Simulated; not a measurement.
## Molecular dynamics of Ca₄Ag₃O₈

The input (input.yaml):

```yaml
accuracy: low
crystal:
  lattice:
    - [3.502999, -4.644204, 0.0]
    - [3.502999, 4.644204, 0.0]
    - [0.0, 0.0, 6.966868]
  atoms:
    - { symbol: Ca, position: [0.03250047, 0.04825078, -0.00783379] }
    - { symbol: Ca, position: [0.53475148, 0.53411299, -0.00084585] }
    - { symbol: Ag, position: [0.4799983, -0.02253366, 0.26354343] }
    - { symbol: O, position: [0.65071263, 0.15933161, 0.0031913] }
    - { symbol: O, position: [0.7880482, 0.74888325, 0.25412742] }
    - { symbol: O, position: [0.24602558, 0.28123185, 0.25773846] }
    - { symbol: O, position: [0.31493864, 0.82863695, 0.55872611] }
    - { symbol: Ca, position: [-0.00590814, -0.01378275, 0.49055389] }
    - { symbol: Ca, position: [0.50213981, 0.50591405, 0.48244163] }
    - { symbol: Ag, position: [0.50541035, 0.00056865, 0.75515208] }
    - { symbol: Ag, position: [-0.00383763, 0.49501533, 0.73784245] }
    - { symbol: O, position: [0.72096069, 0.23034144, 0.56445532] }
    - { symbol: O, position: [0.75082652, 0.71356268, 0.74356645] }
    - { symbol: O, position: [0.22173193, 0.27574244, 0.74456486] }
    - { symbol: O, position: [0.27197884, 0.75735697, 0.9189398] }
basis:
  ecutwfc: 420.0
kpoints:
  mp_grid: { grid: [2, 2, 2] }
hamiltonian:
  xc: pbe
scf:
  occupations: { method: fermi_dirac, width: 0.05 }
  lower_state_search: "off"
md:
  timestep: 1
  n_steps: 130
  ensemble: nvt_langevin
  temperature: 1170.0
  initial_velocities: maxwell_boltzmann
  seed: 743976
  friction: 0.005
```

Command:

```bash
$ dft run input.yaml --threads 1 --pin off --max-ram 3072MiB --backend cpu --events-out ev --progress --plain --runs-dir out
```

It goes on from the last frame of an earlier run, with new velocities.

Output, in part (one step line in 5):

```
md step     0: t =     0.00 fs  T =  1092.0 K  F+E_penalty+E_count = -34581.58916896 eV  E_kin = 2.117279 eV  (15 SCF iters)
md step     5: t =     5.00 fs  T =  1100.8 K  F+E_penalty+E_count = -34581.62545122 eV  E_kin = 2.134278 eV  (8 SCF iters)
md step    10: t =    10.00 fs  T =  1099.9 K  F+E_penalty+E_count = -34581.51317561 eV  E_kin = 2.132687 eV  (12 SCF iters)
md step    15: t =    15.00 fs  T =   966.3 K  F+E_penalty+E_count = -34581.36910956 eV  E_kin = 1.873589 eV  (7 SCF iters)
md step    20: t =    20.00 fs  T =   957.4 K  F+E_penalty+E_count = -34581.39001800 eV  E_kin = 1.856262 eV  (12 SCF iters)
md step    25: t =    25.00 fs  T =  1090.1 K  F+E_penalty+E_count = -34581.57352462 eV  E_kin = 2.113627 eV  (7 SCF iters)
md step    30: t =    30.00 fs  T =  1112.5 K  F+E_penalty+E_count = -34581.68182905 eV  E_kin = 2.157043 eV  (13 SCF iters)
md step    35: t =    35.00 fs  T =  1212.1 K  F+E_penalty+E_count = -34581.63897748 eV  E_kin = 2.350070 eV  (8 SCF iters)
md step    40: t =    40.00 fs  T =  1212.0 K  F+E_penalty+E_count = -34581.51084315 eV  E_kin = 2.350042 eV  (12 SCF iters)
md step    45: t =    45.00 fs  T =  1166.6 K  F+E_penalty+E_count = -34581.38112160 eV  E_kin = 2.262007 eV  (7 SCF iters)
md step    50: t =    50.00 fs  T =  1089.0 K  F+E_penalty+E_count = -34581.24647579 eV  E_kin = 2.111545 eV  (12 SCF iters)
md step    55: t =    55.00 fs  T =   938.0 K  F+E_penalty+E_count = -34581.13498657 eV  E_kin = 1.818767 eV  (8 SCF iters)
md step    60: t =    60.00 fs  T =   974.1 K  F+E_penalty+E_count = -34581.17040491 eV  E_kin = 1.888658 eV  (12 SCF iters)
md step    65: t =    65.00 fs  T =  1227.1 K  F+E_penalty+E_count = -34581.48836333 eV  E_kin = 2.379282 eV  (6 SCF iters)
md step    70: t =    70.00 fs  T =  1309.6 K  F+E_penalty+E_count = -34581.81588896 eV  E_kin = 2.539092 eV  (13 SCF iters)
md step    75: t =    75.00 fs  T =  1263.2 K  F+E_penalty+E_count = -34581.88763080 eV  E_kin = 2.449175 eV  (8 SCF iters)
md step    80: t =    80.00 fs  T =  1133.1 K  F+E_penalty+E_count = -34581.71505320 eV  E_kin = 2.197054 eV  (12 SCF iters)
md step    85: t =    85.00 fs  T =   882.3 K  F+E_penalty+E_count = -34581.50988368 eV  E_kin = 1.710676 eV  (6 SCF iters)
md step    90: t =    90.00 fs  T =   891.6 K  F+E_penalty+E_count = -34581.41075491 eV  E_kin = 1.728686 eV  (12 SCF iters)
md step    95: t =    95.00 fs  T =   916.1 K  F+E_penalty+E_count = -34581.50328286 eV  E_kin = 1.776275 eV  (7 SCF iters)
md step   100: t =   100.00 fs  T =  1003.3 K  F+E_penalty+E_count = -34581.67303578 eV  E_kin = 1.945208 eV  (11 SCF iters)
md step   105: t =   105.00 fs  T =  1105.4 K  F+E_penalty+E_count = -34581.76734781 eV  E_kin = 2.143163 eV  (7 SCF iters)
md step   110: t =   110.00 fs  T =  1044.7 K  F+E_penalty+E_count = -34581.80379444 eV  E_kin = 2.025536 eV  (11 SCF iters)
md step   115: t =   115.00 fs  T =  1085.6 K  F+E_penalty+E_count = -34581.84304058 eV  E_kin = 2.104913 eV  (9 SCF iters)
md step   120: t =   120.00 fs  T =  1054.2 K  F+E_penalty+E_count = -34581.81531626 eV  E_kin = 2.043920 eV  (12 SCF iters)
md step   125: t =   125.00 fs  T =  1058.6 K  F+E_penalty+E_count = -34581.70169439 eV  E_kin = 2.052611 eV  (8 SCF iters)
md step   130: t =   130.00 fs  T =  1117.7 K  F+E_penalty+E_count = -34581.79537664 eV  E_kin = 2.167107 eV  (13 SCF iters)
```

All steps were run. A run of 0.13 ps of so small a system gives no equilibrium averages. Limits of this set-up: coarse k mesh, odd electron count without spin, low accuracy level.

Mean squared displacements from the first frame to the last, about the centre of mass: Ca 0.11 Å², Ag 0.03 Å², O 0.10 Å².

Last frame:

```xyz
15
Lattice="3.5030 -4.6442 0.0000 3.5030 4.6442 0.0000 0.0000 0.0000 6.9669" Properties=species:S:1:pos:R:3
Ca -0.272 0.063 0.034
Ca 3.086 -0.046 0.099
Ag 1.607 -2.204 1.681
O 2.595 -2.319 -0.063
O 5.208 0.137 1.980
O 1.582 -0.036 1.928
O 3.950 2.677 3.568
Ca -0.064 0.186 3.447
Ca 3.408 0.109 3.424
Ag 1.527 -2.205 5.296
Ag 1.561 2.420 5.266
O 3.368 -2.155 4.225
O 5.100 -0.420 5.535
O 1.523 0.256 5.303
O 3.223 2.404 6.430
```

Run time: 17 min on 1 thread of Arm Neoverse V1 (shared host), peak memory 0.58 GiB.
